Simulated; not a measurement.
# Ionisation of Sr²⁺: one atom, several choices of relativity

Aim: the ionisation energy of Sr²⁺ ([Kr]) to Sr³⁺ ([Ar] 3d10 4s2 4p5) for each choice of relativity, and which comes nearest the tabulated value.

Method: Kohn-Sham, PBE, spin-unpolarised, spherical densities. Code: a radial shooting solver on a logarithmic mesh, Libxc functionals.

### Step 1. Starting point

| Item | Value |
| --- | --- |
| element | strontium (Z = 38) |
| charge | +2 |
| electrons | 36 |
| configuration | [Kr] |
| ion | Sr³⁺, [Ar] 3d10 4s2 4p5 |
| choices | non-relativistic; scalar-relativistic; Dirac, 2j+1 shares; Dirac, low j first; scalar-relativistic, finite nucleus; Dirac, 2j+1 shares, finite nucleus; Dirac, c × 1.25; Dirac, c × 5; Dirac, c × 1.5 |

### Step 2. non-relativistic: Sr²⁺

The run's settings:

```text
Z 38
configuration [Kr]
relativity non-relativistic
functional pbe,pbe
spin unpolarised
nucleus point
```

### Step 3. non-relativistic: Sr³⁺

The run's settings:

```text
Z 38
configuration [Ar] 3d10 4s2 4p5
relativity non-relativistic
functional pbe,pbe
spin unpolarised
nucleus point
```

### Step 4. scalar-relativistic: Sr²⁺

The run's settings:

```text
Z 38
configuration [Kr]
relativity scalar-relativistic
functional pbe,pbe
spin unpolarised
nucleus point
c 137.035999084
```

### Step 5. scalar-relativistic: Sr³⁺

Changes since step 4:

```diff
@@ -1,3 +1,3 @@
 Z 38
-configuration [Kr]
+configuration [Ar] 3d10 4s2 4p5
 relativity scalar-relativistic
```

### Step 6. Dirac, 2j+1 shares: Sr²⁺

The run's settings:

```text
Z 38
configuration [Kr]
relativity Dirac
functional pbe,pbe
spin unpolarised
j_filling average
nucleus point
c 137.035999084
```

### Step 7. Dirac, 2j+1 shares: Sr³⁺

Changes since step 6:

```diff
@@ -1,3 +1,3 @@
 Z 38
-configuration [Kr]
+configuration [Ar] 3d10 4s2 4p5
 relativity Dirac
```

### Step 8. Dirac, low j first: Sr²⁺

The run's settings:

```text
Z 38
configuration [Kr]
relativity Dirac
functional pbe,pbe
spin unpolarised
j_filling energy
nucleus point
c 137.035999084
```

### Step 9. Dirac, low j first: Sr³⁺

Changes since step 8:

```diff
@@ -1,3 +1,3 @@
 Z 38
-configuration [Kr]
+configuration [Ar] 3d10 4s2 4p5
 relativity Dirac
```

### Step 10. scalar-relativistic, finite nucleus: Sr²⁺

The run's settings:

```text
Z 38
configuration [Kr]
relativity scalar-relativistic
functional pbe,pbe
spin unpolarised
nucleus finite rms 4.224 fm
c 137.035999084
```

### Step 11. scalar-relativistic, finite nucleus: Sr³⁺

Changes since step 10:

```diff
@@ -1,3 +1,3 @@
 Z 38
-configuration [Kr]
+configuration [Ar] 3d10 4s2 4p5
 relativity scalar-relativistic
```

### Step 12. Dirac, 2j+1 shares, finite nucleus: Sr²⁺

The run's settings:

```text
Z 38
configuration [Kr]
relativity Dirac
functional pbe,pbe
spin unpolarised
j_filling average
nucleus finite rms 4.224 fm
c 137.035999084
```

### Step 13. Dirac, 2j+1 shares, finite nucleus: Sr³⁺

Changes since step 12:

```diff
@@ -1,3 +1,3 @@
 Z 38
-configuration [Kr]
+configuration [Ar] 3d10 4s2 4p5
 relativity Dirac
```

### Step 14. Dirac, c × 1.25: Sr²⁺

The run's settings:

```text
Z 38
configuration [Kr]
relativity Dirac
functional pbe,pbe
spin unpolarised
j_filling average
nucleus point
c 171.295
```

### Step 15. Dirac, c × 1.25: Sr³⁺

Changes since step 14:

```diff
@@ -1,3 +1,3 @@
 Z 38
-configuration [Kr]
+configuration [Ar] 3d10 4s2 4p5
 relativity Dirac
```

### Step 16. Dirac, c × 5: Sr²⁺

The run's settings:

```text
Z 38
configuration [Kr]
relativity Dirac
functional pbe,pbe
spin unpolarised
j_filling average
nucleus point
c 685.18
```

### Step 17. Dirac, c × 5: Sr³⁺

Changes since step 16:

```diff
@@ -1,3 +1,3 @@
 Z 38
-configuration [Kr]
+configuration [Ar] 3d10 4s2 4p5
 relativity Dirac
```

### Step 18. Dirac, c × 1.5: Sr²⁺

The run's settings:

```text
Z 38
configuration [Kr]
relativity Dirac
functional pbe,pbe
spin unpolarised
j_filling average
nucleus point
c 205.554
```

### Step 19. Dirac, c × 1.5: Sr³⁺

Changes since step 18:

```diff
@@ -1,3 +1,3 @@
 Z 38
-configuration [Kr]
+configuration [Ar] 3d10 4s2 4p5
 relativity Dirac
```

What does the calculation give? Wanted: for each run, relativity; E(Sr²⁺); Δ-SCF; −ε(HOMO); <r> HOMO; error.

As calculated:

| relativity | E(Sr²⁺) (hartree) | Δ-SCF (eV) | −ε(HOMO) (eV) | <r> HOMO (bohr) | error (eV) |
| --- | --- | --- | --- | --- | --- |
| non-relativistic | -3132.33722 | 43.176 | 36.453 | 1.556 | +0.29 |
| scalar-relativistic | -3178.87214 | 43.264 | 36.517 | 1.548 | +0.38 |
| Dirac, 2j+1 shares | -3179.17688 | 43.278 | 36.128 | 1.559 | +0.39 |
| Dirac, low j first | -3179.17688 | 42.849 | 36.128 | 1.559 | -0.04 |
| scalar-relativistic, finite nucleus | -3178.84053 | 43.264 | 36.517 | 1.548 | +0.38 |
| Dirac, 2j+1 shares, finite nucleus | -3179.14522 | 43.278 | 36.129 | 1.559 | +0.39 |
| Dirac, c × 1.25 | -3161.90055 | 43.239 | 36.247 | 1.558 | +0.36 |
| Dirac, c × 5 | -3134.14380 | 43.180 | 36.440 | 1.556 | +0.30 |
| Dirac, c × 1.5 | -3152.71540 | 43.219 | 36.311 | 1.557 | +0.34 |

The NIST Atomic Spectra Database lists 42.884 eV (measured). Nearest is Dirac, low j first (-0.04 eV off), farthest Dirac, 2j+1 shares, finite nucleus (+0.39 eV). Runs with a scaled speed of light are not ranked. The ionisation energies span 0.43 eV, the total energies of Sr²⁺ 1275 eV (scaled speeds of light included): most of the change in the total cancels in the difference. From the non-relativistic level to Dirac, 2j+1 shares, finite nucleus the 1s level goes from -15626.0 to -15944.7 eV and the ionisation energy moves by +0.10 eV. Levels marked c × scale the speed of light and are no model of nature. Spin polarisation and multiplet splitting of open shells are left out at every level.

**Sources of the measured values.**

From NIST Atomic Spectra Database: ionisation energy of Sr²⁺ 42.8835 eV.

Time and hardware: 18 timed runs behind this needed 0.16 to 0.28 s of wall time each (median 0.22 s), on one thread (processor not recorded).
